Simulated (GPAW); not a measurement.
Runs of GPAW 26.7.0 on Al3Pd. Symmetry: Pm-3m, No. 221, cubic system. The conventional cell has a = 3.947 Å, b = 3.947 Å, c = 3.947 Å, α = 90.00°, β = 90.00°, γ = 90.00°. Pd (site symmetry m-3m) has 12 Al at 2.79 Å as nearest neighbours. Al (site symmetry 4/mmm) has 4 Pd at 2.79 Å and 8 Al at 2.79 Å as nearest neighbours. The cell comes from a database or a generator and needn't be the stable form of this composition.

```csv
level,gap on the mesh (eV),pressure (GPa),relaxed volume (Å³/atom)
PBEsol+D3,none,0.2,(a)
PBEsol+D4,none,0.2,(b)
PBEsol+D3(BJ)+ATM,none,0.0,14.72
PBEsol,none,0.0,15.17
PBEsol+D3(BJ),none,0.0,14.63
```

Alike in all rows: task relaxation of cell and atoms; potentials or basis PAW data sets generated in the run's folder for this functional, pw; no spin polarisation; cell relaxed; k mesh 7 × 7 × 7; cutoff (eV) 600; smearing fermi-dirac 0.05 eV.

Q: Estimate the missing entries.

A: (a) 14.78; (b) 14.86.

Caveats: the real-space grid changes only in steps as the cell moves; pairwise dispersion overbinds metals, which lowers pressure and volume (some runs).

A k mesh can miss the band edges, and the runs leave out spin-orbit coupling on Pd.

A gap of «none» marks a metal or a gap under the smearing width.

Time and hardware: 5 timed runs behind this (inputs of 4 atoms) took 64 to 89 s of wall time each (median 75 s), on one thread of Intel Xeon Platinum 8259CL (Skylake/Cascade Lake). Among them: PBEsol cell relaxation, 64 s; PBEsol+D3(BJ) cell relaxation, 86 s. This isn't a like-for-like benchmark. The hosts were shared with other jobs, which can slow a run.
